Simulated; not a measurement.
**ClGeH6NSi: one molecule under many settings**

How do the results and run time of ClGeH6NSi respond when the settings are drawn wide?

Program: an electronic-structure code, Gaussian basis. Level of theory: the settings change from run to run. These are calculated values, not measurements.

**1. The molecule**

The structure was relaxed beforehand with PBE0-D4 in a triple-zeta def2 set.

SMILES `N[SiH2][GeH2][Cl]`, 10 atoms, charge 0, spin multiplicity 1.

Atoms are counted from 1 here; the program's logs count them from 0.

Bond lengths: N1–Si2 1.717 Å, N1–H5 1.008 Å, N1–H6 1.009 Å, Si2–Ge3 2.396 Å, Si2–H7 1.485 Å, Si2–H8 1.486 Å, Ge3–Cl4 2.184 Å, Ge3–H9 1.541 Å, Ge3–H10 1.540 Å. Angles: Si2–N1–H5 118.8°, Si2–N1–H6 118.5°, H5–N1–H6 110.4°, N1–Si2–Ge3 112.5°, N1–Si2–H7 109.8°, N1–Si2–H8 108.3°, Ge3–Si2–H7 106.2°, Ge3–Si2–H8 109.6°, H7–Si2–H8 110.5°, Si2–Ge3–Cl4 102.7°, Si2–Ge3–H9 115.8°, Si2–Ge3–H10 117.6°, Cl4–Ge3–H9 104.9°, Cl4–Ge3–H10 105.5°, H9–Ge3–H10 108.8°.

**2. HSE06/aug-pcseg-2**

Set apart from the defaults: D3(BJ) with three-body dispersion, high accuracy.

Contents of in.yaml:

```yaml
crystal:
  periodic: [false, false, false]
  atoms:
    - {symbol: N, position_ang: [-1.711696, 0.123835, -0.721659]}
    - {symbol: Si, position_ang: [-0.374883, -0.884880, -0.341346]}
    - {symbol: Ge, position_ang: [1.371387, 0.297730, 0.795024]}
    - {symbol: Cl, position_ang: [1.568902, 2.119992, -0.391714]}
    - {symbol: H, position_ang: [-2.399518, 0.308383, -0.008451]}
    - {symbol: H, position_ang: [-1.547931, 0.951256, -1.275489]}
    - {symbol: H, position_ang: [0.228268, -1.414628, -1.590965]}
    - {symbol: H, position_ang: [-0.860864, -1.998840, 0.514324]}
    - {symbol: H, position_ang: [1.035940, 0.785065, 2.217434]}
    - {symbol: H, position_ang: [2.773496, -0.339014, 0.805843]}
basis:
  gaussian: {orbitals: aug-pcseg-2}
hamiltonian: {xc: {name: HSE06}, dispersion: d3bjatm}
accuracy: high
output: {forces: true}
```

Started as:

```sh
> dft run in.yaml --threads 4 --pin off --events-out ev --progress --plain --max-ram 10444MiB
```

The program printed (excerpt; [...] marks lines left out):

```text
Functional definition: HSE06
  name "HSE06"
  cite "Heyd, Scuseria & Ernzerhof, J. Chem. Phys. 118, 8207 (2003) doi:10.1063/1.1564060"
  cite "Krukau, Vydrov, Izmaylov & Scuseria, J. Chem. Phys. 125, 224106 (2006) doi:10.1063/1.2404663"
  cite "Heyd & Scuseria, J. Chem. Phys. 120, 7274 (2004) doi:10.1063/1.1668634"
  cite "Ernzerhof & Perdew, J. Chem. Phys. 109, 3313 (1998) doi:10.1063/1.476928"
  cite "Perdew, Burke & Ernzerhof, Phys. Rev. Lett. 77, 3865 (1996) doi:10.1103/PhysRevLett.77.3865"
  parent pbe
[...]
  # The whole range is PBE's own exchange, as in plane waves. The composition of these papers is wPBEh.
[...]
5177 factors; integrals over basis functions are off by at most 4.6e-9 eV
219 factors; integrals over basis functions are off by at most 1.6e-9 eV
[...]
mean field -78494.20493574 eV, -2884.6088261055 hartree, gradient 3.2e-8 eV, S^2 0.000000; 0 other end points of the search recorded, 0 dependent functions left out
[...]
reference -78494.20494428 eV, -2884.6088264194 hartree; 38, 38 occupied and 305, 305 virtual orbitals, 5177 factors
Total energy: -78494.39483105 eV, -2884.6158046293 hartree
Atom 0 at    -1.711696     0.123835    -0.721659 Å, force    -0.013781     0.020886     0.000109 eV/Å
Atom 1 at    -0.374883    -0.884880    -0.341346 Å, force    -0.015523    -0.037746    -0.009232 eV/Å
Atom 2 at     1.371387     0.297730     0.795024 Å, force     0.032949    -0.037977     0.066045 eV/Å
Atom 3 at     1.568902     2.119992    -0.391714 Å, force     0.016405     0.052982    -0.027133 eV/Å
Atom 4 at    -2.399518     0.308383    -0.008451 Å, force     0.015035     0.002768    -0.023751 eV/Å
Atom 5 at    -1.547931     0.951256    -1.275489 Å, force    -0.017792    -0.018100     0.017846 eV/Å
Atom 6 at     0.228268    -1.414628    -1.590965 Å, force    -0.003844     0.004102     0.001636 eV/Å
Atom 7 at    -0.860864    -1.998840     0.514324 Å, force     0.000997     0.004393    -0.003305 eV/Å
Atom 8 at     1.035940     0.785065     2.217434 Å, force     0.003540    -0.002630    -0.020324 eV/Å
Atom 9 at     2.773496    -0.339014     0.805843 Å, force    -0.017986     0.011322    -0.001892 eV/Å
Dipole moment:    -0.293508    -0.242402     0.206794 e Å
```

Run time: 46 s. Hardware: 4 threads of Arm Neoverse V2, shared host; peak memory 4.2 GiB.

Largest force 0.083 eV/Å, dipole 2.08 D.

**3. BHLYP/def2-TZVPP**

Set apart from the defaults: D3(BJ) with three-body dispersion.

Changes to in.yaml since step 2:

```diff
@@ -14,5 +14,3 @@
 basis:
-  gaussian: {orbitals: aug-pcseg-2}
-hamiltonian: {xc: {name: HSE06}, dispersion: d3bjatm}
-accuracy: high
-output: {forces: true}
+  gaussian: {orbitals: def2-TZVPP}
+hamiltonian: {xc: {name: BHLYP}, dispersion: d3bjatm}
```

Same command.

The program printed:

```text
Functional definition: BHLYP
  name "BHLYP"
  cite "Becke, J. Chem. Phys. 98, 1372 (1993) doi:10.1063/1.464304"
  cite "Becke, Phys. Rev. A 38, 3098 (1988) doi:10.1103/PhysRevA.38.3098"
  cite "Lee, Yang & Parr, Phys. Rev. B 37, 785 (1988) doi:10.1103/PhysRevB.37.785"
  parameter a = 0.5
  exchange = (1 - a)*b88_x + a*exact_x
  correlation = lyp_c
1637 factors; their error is unknown
mean field evaluation 1: about -78502.7562 eV, gradient 5.1e1 eV
mean field evaluation 2: about -78500.8196 eV, gradient 5.7e1 eV
mean field evaluation 4: about -78507.5077 eV, gradient 1.0e0 eV
mean field evaluation 8: about -78508.1919 eV, gradient 3.1e-1 eV
mean field -78508.19198108 eV, -2885.1228405410 hartree, gradient 8.9e-5 eV, S^2 0.000000; 0 other end points of the search recorded, 0 dependent functions left out
reference -78508.19218479 eV, -2885.1228480271 hartree; 38, 38 occupied and 209, 209 virtual orbitals, 1637 factors
Total energy: -78508.57673772 eV, -2885.1369800865 hartree
```

Wall time 2.5 s (4 threads of Arm Neoverse V2, shared host); peak memory 0.58 GiB.

**4. PBE0-DH/def2-SVPD**

Options: charge +1, multiplicity 2.

Changes to in.yaml since step 3:

```diff
@@ -14,3 +14,5 @@
 basis:
-  gaussian: {orbitals: def2-TZVPP}
-hamiltonian: {xc: {name: BHLYP}, dispersion: d3bjatm}
+  gaussian: {orbitals: def2-SVPD}
+total_charge: 1
+magnetization: {spin_polarized: true, initial_magnetization: 1}
+hamiltonian: {xc: {name: PBE0-DH}}
```

The command is unchanged.

The program printed (excerpt; [...] marks lines left out):

```text
Functional definition: PBE0-DH
  name "PBE0-DH"
  cite "Brémond & Adamo, J. Chem. Phys. 135, 024106 (2011) doi:10.1063/1.3604569"
  cite "Perdew, Burke & Ernzerhof, Phys. Rev. Lett. 77, 3865 (1996) doi:10.1103/PhysRevLett.77.3865"
[...]
1509 factors; integrals over basis functions are off by at most 1.2e-3 eV
[...]
mean field -78461.33353731 eV, -2883.4008244942 hartree, gradient 7.4e-6 eV, S^2 0.771103; 3 other end points of the search recorded, 0 dependent functions left out
20 core orbitals not correlated: weight in the atoms' cores, before any rotation towards them, 1.000 or more for the frozen orbitals, at most 0.000 for the correlated occupied ones
reference -78461.33356615 eV, -2883.4008255540 hartree; 18, 17 occupied and 119, 120 virtual orbitals, 1509 factors
second order -22.08794951 eV of doubles, -0.00000000 eV of singles
Total energy: -78464.09455984 eV, -2883.5022902006 hartree
```

It took 8 s on 4 threads of Arm Neoverse V2, shared host; peak memory 0.64 GiB.

⟨S²⟩ 0.771.

**5. wPBEh/cc-pVDZ**

Set apart from the defaults: a grid of angular degree 11, the search for lower states set to full.

Changes to in.yaml since step 4:

```diff
@@ -14,5 +14,4 @@
 basis:
-  gaussian: {orbitals: def2-SVPD}
-total_charge: 1
-magnetization: {spin_polarized: true, initial_magnetization: 1}
-hamiltonian: {xc: {name: PBE0-DH}}
+  gaussian: {orbitals: cc-pVDZ, final_grid: {core_spheres: 5, valence_spheres: 4, degree: 11}}
+hamiltonian: {xc: {name: wPBEh}}
+scf: {lower_state_search: full}
```

The command is unchanged.

The program printed (excerpt; [...] marks lines left out):

```text
Functional definition: wPBEh
  name "wPBEh"
  cite "Heyd, Scuseria & Ernzerhof, J. Chem. Phys. 118, 8207 (2003) doi:10.1063/1.1564060"
  cite "Krukau, Vydrov, Izmaylov & Scuseria, J. Chem. Phys. 125, 224106 (2006) doi:10.1063/1.2404663"
  cite "Heyd & Scuseria, J. Chem. Phys. 120, 7274 (2004) doi:10.1063/1.1668634"
  cite "Ernzerhof & Perdew, J. Chem. Phys. 109, 3313 (1998) doi:10.1063/1.476928"
  cite "Perdew, Burke & Ernzerhof, Phys. Rev. Lett. 77, 3865 (1996) doi:10.1103/PhysRevLett.77.3865"
  parent pbe
[...]
1098 factors; integrals over basis functions are off by at most 1.2e-3 eV
98 factors; integrals over basis functions are off by at most 3.1e-7 eV
[...]
mean field -78491.73295060 eV, -2884.5179823272 hartree, gradient 2.6e-5 eV, S^2 0.000000; 0 other end points of the search recorded, 0 dependent functions left out
reference -78491.73297820 eV, -2884.5179833415 hartree; 38, 38 occupied and 69, 69 virtual orbitals, 1098 factors
Total energy: -78491.73297820 eV, -2884.5179833415 hartree
```

Run time: 1 s. Hardware: 4 threads of Arm Neoverse V2, shared host; peak memory 0.25 GiB.

**6. B97M-V/pcseg-2**

Options: atoms shaken by 0.03 Å, density fitting with def2-universal-jkfit.

Contents of in.yaml:

```yaml
crystal:
  periodic: [false, false, false]
  atoms:
    - {symbol: N, position_ang: [-1.674621, 0.119966, -0.733914]}
    - {symbol: Si, position_ang: [-0.385586, -0.971345, -0.315074]}
    - {symbol: Ge, position_ang: [1.403623, 0.331539, 0.829064]}
    - {symbol: Cl, position_ang: [1.615033, 2.177197, -0.385411]}
    - {symbol: H, position_ang: [-2.395166, 0.306499, -0.001103]}
    - {symbol: H, position_ang: [-1.561035, 0.922876, -1.267812]}
    - {symbol: H, position_ang: [0.246096, -1.385930, -1.597002]}
    - {symbol: H, position_ang: [-0.848080, -1.994762, 0.511032]}
    - {symbol: H, position_ang: [1.011531, 0.756070, 2.239076]}
    - {symbol: H, position_ang: [2.808417, -0.342318, 0.805255]}
basis:
  gaussian: {orbitals: pcseg-2, fitting: {mean_field: def2-universal-jkfit}}
hamiltonian: {xc: {name: B97M-V}}
output: {forces: true}
```

Same command.

The program printed (excerpt; [...] marks lines left out):

```text
Functional definition: B97M-V
  name "B97M-V"
  cite "Mardirossian & Head-Gordon, J. Chem. Phys. 142, 074111 (2015) doi:10.1063/1.4907719"
  cite "Becke, J. Chem. Phys. 107, 8554 (1997) doi:10.1063/1.475007"
  cite "Vydrov & Van Voorhis, J. Chem. Phys. 133, 244103 (2010) doi:10.1063/1.3521275"
  # Of w^i u^j: cxij and so on, Table III.
[...]
  gx(w, u) = cx00 + cx01*u + cx02*u^2 + (cx10 + cx11*u)*w
  gss(w, u) = css00 + css02*u^2 + css10*w + (css32*w^3 + css42*w^4)*u^2
  gos(w, u) = cos00 + cos01*u + cos03*u^3 + cos10*w + cos32*w^3*u^2
[...]
      + integral(e_c_pw_mod_opposite_spin*gos(b97_w_opposite, b97_u_opposite)) + vv10(b, c)
707 factors; integrals over basis functions are off by at most 1.3e0 eV
[...]
mean field -78493.98968144 eV, -2884.6009156557 hartree, gradient 4.0e-5 eV, S^2 0.000000; 0 other end points of the search recorded, 0 dependent functions left out
[...]
Atom 0 at    -1.674621     0.119966    -0.733914 Å, force    -1.346725    -1.706124     2.482651 eV/Å
Atom 1 at    -0.385586    -0.971345    -0.315074 Å, force     0.919639     2.899238    -1.319389 eV/Å
Atom 2 at     1.403623     0.331539     0.829064 Å, force    -0.219653    -0.547596    -0.858666 eV/Å
Atom 3 at     1.615033     2.177197    -0.385411 Å, force    -0.094665    -0.472611     0.358871 eV/Å
Atom 4 at    -2.395166     0.306499    -0.001103 Å, force     1.126099    -0.304622    -1.153459 eV/Å
Atom 5 at    -1.561035     0.922876    -1.267812 Å, force     0.475772     1.235457    -0.932800 eV/Å
Atom 6 at     0.246096    -1.385930    -1.597002 Å, force    -0.084999    -0.262931     0.211679 eV/Å
Atom 7 at    -0.848080    -1.994762     0.511032 Å, force    -0.642076    -1.308733     0.884691 eV/Å
Atom 8 at     1.011531     0.756070     2.239076 Å, force     0.089329     0.208603     0.214880 eV/Å
Atom 9 at     2.808417    -0.342318     0.805255 Å, force    -0.222721     0.259320     0.111542 eV/Å
Dipole moment:    -0.366552    -0.317258     0.243253 e Å
```

It took 7 s on 4 threads of Arm Neoverse V2, shared host; peak memory 0.38 GiB.

Largest force 3.315 eV/Å, dipole 2.61 D.

**7. rPW86-PBE/def2-mTZVPP**

Options: charge -1, multiplicity 2, rVV10 dispersion, the search for lower states set to full.

Contents of in.yaml:

```yaml
crystal:
  periodic: [false, false, false]
  atoms:
    - {symbol: N, position_ang: [-1.711696, 0.123835, -0.721659]}
    - {symbol: Si, position_ang: [-0.374883, -0.884880, -0.341346]}
    - {symbol: Ge, position_ang: [1.371387, 0.297730, 0.795024]}
    - {symbol: Cl, position_ang: [1.568902, 2.119992, -0.391714]}
    - {symbol: H, position_ang: [-2.399518, 0.308383, -0.008451]}
    - {symbol: H, position_ang: [-1.547931, 0.951256, -1.275489]}
    - {symbol: H, position_ang: [0.228268, -1.414628, -1.590965]}
    - {symbol: H, position_ang: [-0.860864, -1.998840, 0.514324]}
    - {symbol: H, position_ang: [1.035940, 0.785065, 2.217434]}
    - {symbol: H, position_ang: [2.773496, -0.339014, 0.805843]}
basis:
  gaussian: {orbitals: def2-mTZVPP}
total_charge: -1
magnetization: {spin_polarized: true, initial_magnetization: 1}
hamiltonian: {xc: {name: rPW86-PBE}, dispersion: rvv10}
scf: {lower_state_search: full}
```

Same command.

The program printed (excerpt; [...] marks lines left out):

```text
Functional definition: rPW86-PBE+rVV10
  name "rPW86-PBE+rVV10"
  cite "Murray, Lee & Langreth, J. Chem. Theory Comput. 5, 2754 (2009) doi:10.1021/ct900365q"
  cite "Perdew, Burke & Ernzerhof, Phys. Rev. Lett. 77, 3865 (1996) doi:10.1103/PhysRevLett.77.3865"
  cite "Vydrov & Van Voorhis, J. Chem. Phys. 133, 244103 (2010) doi:10.1063/1.3521275"
  cite "Sabatini, Gorni & de Gironcoli, Phys. Rev. B 87, 041108(R) (2013) doi:10.1103/PhysRevB.87.041108"
  parent "pbe"
[...]
1351 factors; their error is unknown
[...]
mean field -78544.38859199 eV, -2886.4530414569 hartree, gradient 6.8e-5 eV, S^2 0.750938; 9 other end points of the search recorded, 0 dependent functions left out
reference -78544.38871594 eV, -2886.4530460119 hartree; 39, 38 occupied and 105, 106 virtual orbitals, 1351 factors
Total energy: -78544.38871594 eV, -2886.4530460119 hartree
```

Run time: 27 s. Hardware: 4 threads of Arm Neoverse V2, shared host; peak memory 0.51 GiB.

⟨S²⟩ 0.751.

**8. BCCD(T)/STO-3G**

This run has correlated electrons set to all.

Changes to in.yaml since step 7:

```diff
@@ -14,6 +14,4 @@
 basis:
-  gaussian: {orbitals: def2-mTZVPP}
-total_charge: -1
-magnetization: {spin_polarized: true, initial_magnetization: 1}
-hamiltonian: {xc: {name: rPW86-PBE}, dispersion: rvv10}
-scf: {lower_state_search: full}
+  gaussian: {orbitals: STO-3G}
+hamiltonian: {xc: {name: HF}}
+correlation: {method: bccd_t, electrons: all}
```

Same command.

The program printed (excerpt; [...] marks lines left out):

```text
Functional definition: HF
  name "HF"
  cite "Fock, Z. Phys. 61, 126 (1930) doi:10.1007/BF01340294"
  parent pbe
[...]
524 factors; integrals over basis functions are off by at most 3.7e-5 eV
[...]
mean field -77532.41010627 eV, -2849.2635180503 hartree, gradient 1.4e-6 eV, S^2 0.000000; 0 other end points of the search recorded, 0 dependent functions left out
reference -77532.41010627 eV, -2849.2635180503 hartree; 38, 38 occupied and 9, 9 virtual orbitals, 524 factors
second order -3.36679314 eV of doubles, -0.00000000 eV of singles
cycle   1  -4.13188148 eV  change   -7.7e-1 eV  update   7.6e-2
[...]
cycle   8  -4.53346602 eV  change    5.2e-5 eV  update   3.4e-5
perturbative correction -0.06518619 eV, -0.0023955483 hartree
Total energy: -77537.00875848 eV, -2849.4325154019 hartree
```

Wall time 0.85 s (4 threads of Arm Neoverse V2, shared host).

**9. B97/def2-TZVPP**

This run has density fitting with cc-pVTZ-jkfit.

Changes to in.yaml since step 8:

```diff
@@ -14,4 +14,3 @@
 basis:
-  gaussian: {orbitals: STO-3G}
-hamiltonian: {xc: {name: HF}}
-correlation: {method: bccd_t, electrons: all}
+  gaussian: {orbitals: def2-TZVPP, fitting: {mean_field: cc-pVTZ-jkfit}}
+hamiltonian: {xc: {name: B97}}
```

Launched as before.

The program printed (excerpt; [...] marks lines left out):

```text
Functional definition: B97
  name "B97"
  cite "Becke, J. Chem. Phys. 107, 8554 (1997) doi:10.1063/1.475007"
[...]
      + integral(e_c_pw_opposite_spin*poly(b97_u_opposite, cos0, cos1, cos2))
708 factors; integrals over basis functions are off by at most 1.4e0 eV
[...]
mean field -78503.73506197 eV, -2884.9590517846 hartree, gradient 2.8e-5 eV, S^2 0.000000; 0 other end points of the search recorded, 0 dependent functions left out
reference -78503.73509032 eV, -2884.9590528264 hartree; 38, 38 occupied and 209, 209 virtual orbitals, 708 factors
Total energy: -78503.73509032 eV, -2884.9590528264 hartree
```

It took 4.5 s on 4 threads of Arm Neoverse V2, shared host; peak memory 0.49 GiB.

**10. revPBE/aug-pcseg-2**

This run has a grid of angular degree 23, D4 dispersion, relativity set to none.

Changes to in.yaml since step 9:

```diff
@@ -14,3 +14,4 @@
 basis:
-  gaussian: {orbitals: def2-TZVPP, fitting: {mean_field: cc-pVTZ-jkfit}}
-hamiltonian: {xc: {name: B97}}
+  gaussian: {orbitals: aug-pcseg-2, final_grid: {core_spheres: 8, valence_spheres: 7, degree: 23}}
+hamiltonian: {xc: {name: revPBE}, dispersion: d4, pseudopotentials: {relativity: none}}
+output: {forces: true}
```

The command is unchanged.

The program printed (excerpt; [...] marks lines left out):

```text
Functional definition: revPBE
  name "revPBE"
  cite "Zhang & Yang, Phys. Rev. Lett. 80, 890 (1998) doi:10.1103/PhysRevLett.80.890"
  cite "Perdew, Burke & Ernzerhof, Phys. Rev. Lett. 77, 3865 (1996) doi:10.1103/PhysRevLett.77.3865"
[...]
1640 factors; their error is unknown
[...]
mean field -78502.44692907 eV, -2884.9117137738 hartree, gradient 4.5e-5 eV, S^2 0.000000; 0 other end points of the search recorded, 0 dependent functions left out
[...]
reference -78502.44703003 eV, -2884.9117174838 hartree; 38, 38 occupied and 305, 305 virtual orbitals, 1640 factors
Total energy: -78503.07383236 eV, -2884.9347520448 hartree
Atom 0 at    -1.711696     0.123835    -0.721659 Å, force    -0.186328    -0.079373    -0.176885 eV/Å
Atom 1 at    -0.374883    -0.884880    -0.341346 Å, force     0.235397    -0.190825     0.075544 eV/Å
Atom 2 at     1.371387     0.297730     0.795024 Å, force    -0.036149    -0.261630     0.142204 eV/Å
Atom 3 at     1.568902     2.119992    -0.391714 Å, force     0.038665     0.360269    -0.236817 eV/Å
Atom 4 at    -2.399518     0.308383    -0.008451 Å, force    -0.239457     0.080776     0.236089 eV/Å
Atom 5 at    -1.547931     0.951256    -1.275489 Å, force     0.035222     0.288029    -0.174239 eV/Å
Atom 6 at     0.228268    -1.414628    -1.590965 Å, force     0.067896    -0.058217    -0.152765 eV/Å
Atom 7 at    -0.860864    -1.998840     0.514324 Å, force    -0.066081    -0.131618     0.098455 eV/Å
Atom 8 at     1.035940     0.785065     2.217434 Å, force    -0.037689     0.064222     0.178647 eV/Å
Atom 9 at     2.773496    -0.339014     0.805843 Å, force     0.188524    -0.071632     0.009767 eV/Å
Dipole moment:    -0.308063    -0.223859     0.185450 e Å
```

Run time: 3.2 s. Hardware: 4 threads of Arm Neoverse V2, shared host; peak memory 0.64 GiB.

Largest force 0.433 eV/Å, dipole 2.03 D.

**11. All runs side by side**

| level | charge | multiplicity | geometry | functions | energy (eV) | time |
| --- | --- | --- | --- | --- | --- | --- |
| HSE06/aug-pcseg-2 | 0 | 1 | relaxed | 343 | -78494.395 | 46 s |
| BHLYP/def2-TZVPP | 0 | 1 | relaxed | 247 | -78508.577 | 2.5 s |
| PBE0-DH/def2-SVPD | 1 | 2 | relaxed | 157 | -78464.095 | 8 s |
| wPBEh/cc-pVDZ | 0 | 1 | relaxed | 107 | -78491.733 | 1 s |
| B97M-V/pcseg-2 | 0 | 1 | shaken | 225 | -78493.990 | 7 s |
| rPW86-PBE/def2-mTZVPP | -1 | 2 | relaxed | 144 | -78544.389 | 27 s |
| BCCD(T)/STO-3G | 0 | 1 | relaxed | 47 | -77537.009 | 0.85 s |
| B97/def2-TZVPP | 0 | 1 | relaxed | 247 | -78503.735 | 4.5 s |
| revPBE/aug-pcseg-2 | 0 | 1 | relaxed | 343 | -78503.074 | 3.2 s |

**12. Summary of results**

| quantity | value |
| --- | --- |
| runs | 9 |
| quickest | BCCD(T)/STO-3G, 0.85 s |
| slowest | HSE06/aug-pcseg-2, 46 s |
| spread of total energies, same state and geometry | 971.6 eV |
| dipole, same state and geometry | 2.03 to 2.08 D |

Run time spans a factor of 54, from BCCD(T)/STO-3G to HSE06/aug-pcseg-2. The jobs differ in tasks and options as well as level. Total energies at one charge and spin differ by 972 eV between levels, so only differences within one level mean anything. At the PBE0-D4/def2-TZVP geometry and in the same state, the sound runs without point charges leave forces up to 0.43 eV/Å (revPBE/aug-pcseg-2), against 3.3 eV/Å where the atoms were moved.
